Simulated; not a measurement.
# RhGe (P2_13): magnetic orders compared

Aim: at the geometry relaxed with parallel moments, start RhGe (P2_13) in several magnetic orders and compare their energies.

Method: DFT LDA, scalar-relativistic, plane waves, PAW.

## 1. The structure to begin with

It takes space group P2_13 (No. 198, cubic). The conventional cell has a = 4.811 Å, b = 4.811 Å, c = 4.811 Å, α = 90.00°, β = 90.00°, γ = 90.00°. Around Ge (site symmetry 3) lie 7 Rh at 2.44 to 2.75 Å. Around Rh (site symmetry 3) lie 7 Ge at 2.44 to 2.75 Å.

Coordinates:

```cif
data_structure
_symmetry_space_group_name_H-M 'P2_13'
_symmetry_Int_Tables_number 198
_cell_length_a 4.8114
_cell_length_b 4.8114
_cell_length_c 4.8114
_cell_angle_alpha 90.000
_cell_angle_beta 90.000
_cell_angle_gamma 90.000
_cell_volume 111.38
loop_
_atom_site_label
_atom_site_type_symbol
_atom_site_symmetry_multiplicity
_atom_site_Wyckoff_symbol
_atom_site_fract_x
_atom_site_fract_y
_atom_site_fract_z
_atom_site_occupancy
Ge1 Ge 4 a 0.16212 0.33788 0.66212 1
Rh1 Rh 4 a 0.86955 0.63045 0.36955 1
```

This cell comes from an earlier session at LDA: 13.922 Å³/atom at 0.02 GPa, on a 8×8×8 mesh.

## 2. Ferrimagnetic, in the cell as typed

Contents of input.yaml:

```yaml
crystal:
  lattice:
    - [4.8113602952, 0.0, 0.0]
    - [0.0, 4.8113602952, 0.0]
    - [0.0, 0.0, 4.8113602952]
  atoms:
    - { symbol: Ge, position: [0.1621240309, 0.3378759691, 0.6621240309] }
    - { symbol: Ge, position: [0.3378759691, 0.6621240309, 0.1621240309] }
    - { symbol: Ge, position: [0.6621240309, 0.1621240309, 0.3378759691] }
    - { symbol: Ge, position: [0.8378759691, 0.8378759691, 0.8378759691] }
    - { symbol: Rh, position: [0.8695522456, 0.6304477544, 0.3695522456], spin: 1.0 }
    - { symbol: Rh, position: [0.6304477544, 0.3695522456, 0.8695522456], spin: 1.0 }
    - { symbol: Rh, position: [0.3695522456, 0.8695522456, 0.6304477544], spin: 1.0 }
    - { symbol: Rh, position: [0.1304477544, 0.1304477544, 0.1304477544], spin: -1.0 }
basis:
  ecutwfc: 420
  ecutrho_ratio: 4
kpoints:
  mp_grid: { grid: [8, 8, 8] }
hamiltonian:
  xc: lda
scf:
  occupations: { method: gaussian, width: 0.05 }
  lower_state_search: "off"
output:
  forces: true
  stress: true
  eigenvalues: true
  populations: true
magnetization:
  spin_polarized: true
```

Started as:

```console
dft run input.yaml --threads 4 --pin off --max-ram 10240MiB --backend cpu --events-out ev --progress --plain --runs-dir out
```

The log of the run, cut to the lines that bear on the results:

```text
Warning: RAYON_NUM_THREADS=4 ignored (pool sized by the plan → 4); use --threads N
[...]
Pseudopotentials: kind: paw
Pseudopotential: Ge, paw, valence charge 14, recommended cutoff 420 eV (normal), Ge.paw
Pseudopotential: Rh, paw, valence charge 17, recommended cutoff 420 eV (normal), Rh.paw
Functional definition: SPW92
[...]
Crystal: 8 atoms, lattice volume = 111.379 Å³
Basis set: ecut = 420 eV, 2109 PW (Γ)
Bands: 77, of which v1, the nominal top of the filled ones, is band 62 counted from 1 (61 counted from 0)
Symmetry: 3 space group operations
Space group: R3 (ITA 146), of the structure as read, at distance tolerance 4.8e-5 Å
Magnetic group: BNS 146.10 (UNI 1240), of the structure as read, at distance tolerance 4.8e-5 Å
k-points: 90 of 512 (time reversal used)
[...]
Starting moments: Σ|m| = 4 μB on 4 of 8 sites
[...]
SCF iter   1: F=—  HF=-41983.010608 eV  |F-HF|=—  |Δ(HF+E_count)|=         —  Δρ=6.57e-2 (↑6.57e-2 ↓4.21e-2)  dr2=6.38e0  dr2_m=1.60e0  M=0.118 μB ∫|m|=1.046 μB  β_m=0.30  ethr=3.10e-3  ⟨swp⟩=5.9  Hψ=46374  notcnv=0  defer=98
[...]
spin=Collinear: Kerker preconditioning applied to the charge; magnetization (m = ρ↑ − ρ↓) channel mixes plain (no charge-response kernel on spin).
[...]
spin-set hold released at iteration 7 (site moments contracting): the magnetisation degrees of freedom join the quasi-Newton model from the next iteration; the mixer history was flushed
[...]
WARN: the starting moments were not kept: the SCF closed with an absolute magnetisation of 2.9e-6 μB, where they sum to 4 μB in size (4 sites). That is at most 0.1 of that sum. Measured as dr2_m measures the in/out step, that magnetisation stands 7.6e-13 eV from none, at or under the [...]
SCF converged after 15 iterations
Magnetization: -0.0000 μB (62.0000 up, 62.0000 down)
Absolute magnetization: 0.0000 μB (∫|ρ↑−ρ↓|, with the PAW one-centre terms)
Spin contamination: 0.0000 ħ² per cell (⟨S²⟩ above its minimum at these occupations)
[...]
Free energy (F): -41981.845968 eV
[...]
E sigma→0 (E₀):  -41981.845174 eV
Entropy (-TS):   -0.001590 eV (-0.199 meV/atom)
Fermi energy:    18.851572 eV
[...]
--- Forces (eV/Å), atoms counted from 1 ---
  atom   1  Ge    -0.00569656     0.00569658    -0.00569680
  atom   2  Ge     0.00569658    -0.00569680    -0.00569656
  atom   3  Ge    -0.00569680    -0.00569656     0.00569658
  atom   4  Ge     0.00569681     0.00569681     0.00569681
  atom   5  Rh     0.00008846    -0.00008866     0.00008790
  atom   6  Rh    -0.00008866     0.00008790     0.00008846
  atom   7  Rh     0.00008790     0.00008846    -0.00008866
  atom   8  Rh    -0.00008757    -0.00008757    -0.00008757
[...]
--- Stress (GPa, compression-positive) ---
        0.018005       0.000000       0.000000
        0.000000       0.018005       0.000000
        0.000000       0.000000       0.018005
  P = ⅓ Tr σ = 0.0180 GPa (0.180 kbar)
--- Band table (eV; the first three rows and the last of 180) ---
[...]
--- Löwdin populations: 8 sites ---
  site symbol       q [e]    m [muB]
     0     Ge     14.0460     0.0000
     1     Ge     14.0460     0.0000
     2     Ge     14.0460     0.0000
     3     Ge     14.0460     0.0000
     4     Rh     16.8353    -0.0000
     5     Rh     16.8353    -0.0000
     6     Rh     16.8353    -0.0000
     7     Rh     16.8353     0.0000
  spilling = 0.003829 (of n_electrons = 124.000000)
```

Run time: 76 s. Hardware: 4 threads of Arm Neoverse V2, shared host; peak memory 1.2 GiB.

This gives: volume 13.922 Å³/atom, pressure 0.02 GPa, a metal on this mesh, no moment left.

In this order, neighbours among magnetic atoms: 3 of 6 parallel, 12 of 18 parallel (shell by shell, nearest first).

## 3. Antiferromagnetic, in the cell as typed

input.yaml, as its differences from that of step 2:

```diff
@@ -12,3 +12,3 @@
     - { symbol: Rh, position: [0.6304477544, 0.3695522456, 0.8695522456], spin: 1.0 }
-    - { symbol: Rh, position: [0.3695522456, 0.8695522456, 0.6304477544], spin: 1.0 }
+    - { symbol: Rh, position: [0.3695522456, 0.8695522456, 0.6304477544], spin: -1.0 }
     - { symbol: Rh, position: [0.1304477544, 0.1304477544, 0.1304477544], spin: -1.0 }
```

Started as:

```console
dft run input.yaml --threads 4 --pin off --max-ram 10240MiB --backend cpu --events-out ev --progress --plain --runs-dir out
```

The log of the run, cut to the lines that bear on the results:

```text
Warning: RAYON_NUM_THREADS=4 ignored (pool sized by the plan → 4); use --threads N
[...]
[... 4 set-up lines as earlier in the session ...]
[...]
Crystal: 8 atoms, lattice volume = 111.379 Å³
Basis set: ecut = 420 eV, 2109 PW (Γ)
Bands: 77, of which v1, the nominal top of the filled ones, is band 62 counted from 1 (61 counted from 0)
Symmetry: 2 space group operations
Space group: P21 (ITA 4), of the structure as read, at distance tolerance 4.8e-5 Å
Magnetic group: BNS 19.27 (UNI 125), of the structure as read, at distance tolerance 4.8e-5 Å
k-points: 170 of 512 (time reversal used)
[...]
Starting moments: Σ|m| = 4 μB on 4 of 8 sites
Starting magnetic order: altermagnet, d-wave, planar spin-momentum locking; spin-degenerate planes through Γ normal to [0 1 0], [1 0 0] of the run's lattice
[...]
WARN: the starting moments were not kept: the SCF closed with an absolute magnetisation of 1.1e-5 μB, where they sum to 4 μB in size (4 sites). That is at most 0.1 of that sum. Measured as dr2_m measures the in/out step, that magnetisation stands 6.6e-12 eV from none, at or under the [...]
Fermi energy:    18.851561 eV
[...]
--- Forces (eV/Å), atoms counted from 1 ---
  atom   1  Ge    -0.00569524     0.00569454    -0.00569531
  atom   2  Ge     0.00569524    -0.00569454    -0.00569531
  atom   3  Ge    -0.00569525    -0.00569467     0.00569538
  atom   4  Ge     0.00569525     0.00569467     0.00569538
  atom   5  Rh     0.00008467    -0.00008644     0.00008511
  atom   6  Rh    -0.00008467     0.00008644     0.00008511
  atom   7  Rh     0.00008442     0.00008649    -0.00008506
  atom   8  Rh    -0.00008442    -0.00008649    -0.00008506
[...]
--- Stress (GPa, compression-positive) ---
        0.018034       0.000000       0.000000
        0.000000       0.018031       0.000000
        0.000000       0.000000       0.018031
  P = ⅓ Tr σ = 0.0180 GPa (0.180 kbar)
--- Band table (eV; the first three rows and the last of 340) ---
[...]
--- Löwdin populations: 8 sites ---
  site symbol       q [e]    m [muB]
     0     Ge     14.0460     0.0000
     1     Ge     14.0460     0.0000
     2     Ge     14.0460    -0.0000
     3     Ge     14.0460    -0.0000
     4     Rh     16.8353     0.0000
     5     Rh     16.8353     0.0000
     6     Rh     16.8353    -0.0000
     7     Rh     16.8353    -0.0000
  spilling = 0.003829 (of n_electrons = 124.000000)
```

Wall time 2.2 min (4 threads of Arm Neoverse V2, shared host); peak memory 1.9 GiB.

Result: volume 13.922 Å³/atom, pressure 0.02 GPa, metallic, no moment left.

In this order, neighbours among magnetic atoms: 2 of 6 parallel, 10 of 18 parallel (shell by shell, nearest first).

## 4. No spin polarisation

Contents of input.yaml:

```yaml
crystal:
  lattice:
    - [4.8113602952, 0.0, 0.0]
    - [0.0, 4.8113602952, 0.0]
    - [0.0, 0.0, 4.8113602952]
  atoms:
    - { symbol: Ge, position: [0.1621240309, 0.3378759691, 0.6621240309] }
    - { symbol: Ge, position: [0.3378759691, 0.6621240309, 0.1621240309] }
    - { symbol: Ge, position: [0.6621240309, 0.1621240309, 0.3378759691] }
    - { symbol: Ge, position: [0.8378759691, 0.8378759691, 0.8378759691] }
    - { symbol: Rh, position: [0.8695522456, 0.6304477544, 0.3695522456] }
    - { symbol: Rh, position: [0.6304477544, 0.3695522456, 0.8695522456] }
    - { symbol: Rh, position: [0.3695522456, 0.8695522456, 0.6304477544] }
    - { symbol: Rh, position: [0.1304477544, 0.1304477544, 0.1304477544] }
basis:
  ecutwfc: 420
  ecutrho_ratio: 4
kpoints:
  mp_grid: { grid: [8, 8, 8] }
hamiltonian:
  xc: lda
scf:
  occupations: { method: gaussian, width: 0.05 }
output:
  forces: true
  stress: true
  eigenvalues: true
```

Started as:

```console
dft run input.yaml --threads 4 --pin off --max-ram 10240MiB --backend cpu --events-out ev --progress --plain --runs-dir out
```

The log of the run, cut to the lines that bear on the results:

```text
Warning: RAYON_NUM_THREADS=4 ignored (pool sized by the plan → 4); use --threads N
[...]
[... 4 set-up lines as earlier in the session ...]
[...]
Crystal: 8 atoms, lattice volume = 111.379 Å³
Basis set: ecut = 420 eV, 2109 PW (Γ)
Bands: 75, of which v1, the nominal top of the filled ones, is band 62 counted from 1 (61 counted from 0)
Symmetry: 12 space group operations
Space group: P213 (ITA 198), of the structure as read, at distance tolerance 4.8e-5 Å
k-points: 45 of 512 (time reversal used)
[...]
SCF iter   1: F=—  HF=-41981.873091 eV  |F-HF|=—  |Δ(HF+E_count)|=         —  Δρ=1.37e-2  dr2=1.27e-1  ethr=1.77e-3  ⟨swp⟩=5.8  Hψ=11431  notcnv=0  defer=37
[...]
SCF iter   7: F=-41981.845968 eV  HF=-41981.845968 eV  |F-HF|=1.30e-9  |Δ(HF+E_count)|=   3.97e-9  Δρ=2.27e-6  dr2=4.05e-9  ethr=8.06e-11  ⟨swp⟩=7.7  Hψ=10790  notcnv=0
[...]
SCF converged after 7 iterations
Free energy (F): -41981.845968 eV
[...]
E sigma→0 (E₀):  -41981.845174 eV
Entropy (-TS):   -0.001590 eV (-0.199 meV/atom)
Fermi energy:    18.851563 eV
[...]
--- Forces (eV/Å), atoms counted from 1 ---
  atom   1  Ge    -0.00569563     0.00569563    -0.00569563
  atom   2  Ge     0.00569563    -0.00569563    -0.00569563
  atom   3  Ge    -0.00569563    -0.00569563     0.00569563
  atom   4  Ge     0.00569563     0.00569563     0.00569563
  atom   5  Rh     0.00008708    -0.00008708     0.00008708
  atom   6  Rh    -0.00008708     0.00008708     0.00008708
  atom   7  Rh     0.00008708     0.00008708    -0.00008708
  atom   8  Rh    -0.00008708    -0.00008708    -0.00008708
[...]
--- Stress (GPa, compression-positive) ---
        0.018019      -0.000000       0.000000
       -0.000000       0.018019       0.000000
        0.000000       0.000000       0.018019
  P = ⅓ Tr σ = 0.0180 GPa (0.180 kbar)
--- Band table (eV; the first three rows and the last of 45) ---
[...]
```

Wall time 8.4 s (4 threads of Arm Neoverse V2, shared host); peak memory 0.57 GiB.

Result: volume 13.922 Å³/atom, pressure 0.02 GPa, metallic.

## 5. Comparison

```tsv
order	above the lowest (meV/atom)	largest moment (μB)	pressure (GPa)	gap on the mesh (eV)	order kept
ferromagnetic	0.0	0.00	0.0	0.00	no
ferrimagnetic, in the cell as typed	0.0	0.00	0.0	0.00	no
antiferromagnetic, in the cell as typed	0.0	0.00	0.0	0.00	no
no spin polarisation	0.0	0.00	0.0	0.00	yes
```

The first row is the run of the earlier session that started with parallel moments (-5247.7306 eV/atom).

The work goes on in this order: no spin polarisation, the lowest.

## 6. Relaxing the chosen order

input.yaml, as its differences from that of step 4:

```diff
@@ -27 +27,5 @@
   eigenvalues: true
+relax:
+  f_tol: 0.01
+  max_steps: 30
+  cell: { stress_tol: 0.05 }
```

Started as:

```console
dft run input.yaml --threads 4 --pin off --max-ram 10240MiB --backend cpu --events-out ev --progress --plain --runs-dir out
```

The log of the run, cut to the lines that bear on the results:

```text
Warning: RAYON_NUM_THREADS=4 ignored (pool sized by the plan → 4); use --threads N
[...]
[... 4 set-up lines as earlier in the session ...]
[...]
Crystal: 8 atoms, lattice volume = 111.379 Å³
Basis set: ecut = 420 eV, 2109 PW (Γ)
Bands: 75, of which v1, the nominal top of the filled ones, is band 62 counted from 1 (61 counted from 0)
[... 2 set-up lines as earlier in the session ...]
k-points: 45 of 512 (time reversal used)
[...]
SCF iter   1: F=—  HF=-41981.873091 eV  |F-HF|=—  |Δ(HF+E_count)|=         —  Δρ=1.37e-2  dr2=1.27e-1  ethr=1.77e-3  ⟨swp⟩=5.8  Hψ=11431  notcnv=0  defer=37
[...]
--- Band table (eV; the first three rows and the last of 45) ---
[...]
--- Relaxed structure (1 steps of the walk, 1 accepted, 1 SCFs on fresh bases) ---
  F+E_penalty+E_count = -41981.84596842 eV   max|allowed force component| = 5.698e-3 eV/Å   (the final SCF, on the basis selected at the relaxed cell)
  cell:  # Å, volume = 111.3791 Å³
    - [4.8113602952, 0.0, 0.0]
    - [0.0, 4.8113602952, 0.0]
    - [0.0, 0.0, 4.8113602952]
  atoms:
    - { symbol: Ge, position: [0.16212403089999997, 0.33787596909999995, 0.6621240308999999] }
    - { symbol: Ge, position: [0.33787596909999995, 0.6621240308999999, 0.16212403089999997] }
    - { symbol: Ge, position: [0.6621240308999999, 0.16212403089999997, 0.33787596909999995] }
    - { symbol: Ge, position: [0.8378759691, 0.8378759691, 0.8378759691] }
    - { symbol: Rh, position: [0.8695522455999999, 0.6304477544, 0.36955224559999994] }
    - { symbol: Rh, position: [0.6304477544, 0.36955224559999994, 0.8695522455999999] }
    - { symbol: Rh, position: [0.36955224559999994, 0.8695522455999999, 0.6304477544] }
    - { symbol: Rh, position: [0.1304477544, 0.1304477544, 0.1304477544] }
```

Wall time 23 s (4 threads of Arm Neoverse V2, shared host); peak memory 0.58 GiB.

Step by step:

```tsv
step	energy from step 1 (meV/atom)	largest force component (eV/Å)	pressure (GPa)	volume (Å³/atom)
1	0.0	0.006	0.02	13.922
2	0.0	0.006	0.02	13.922
```

Step 1 is the start. Step 2 repeats the geometry before it on a plane-wave basis chosen anew for the final cell, which leaves the energy as it was. The run keeps the 12 symmetry operations that it found, so it can't reach a distortion that breaks them.

Read off: volume 13.922 Å³/atom, pressure 0.02 GPa, metallic.

## 7. Summary of results

| quantity | value |
| --- | --- |
| orders tried | 4 |
| lowest | no spin polarisation |
| largest moment there | 0.00 μB |
| volume in the chosen order | 13.92 Å³/atom at 0.02 GPa |

Of the orders that kept their pattern, the lowest is: no spin polarisation. Where the order wasn't kept, moments died or turned during the run, so that row belongs to another state than the one started. Only these orders were tried, at zero temperature; the one found in experiment may not be among them. A run loses the moments it was seeded with; other starts can end magnetic.
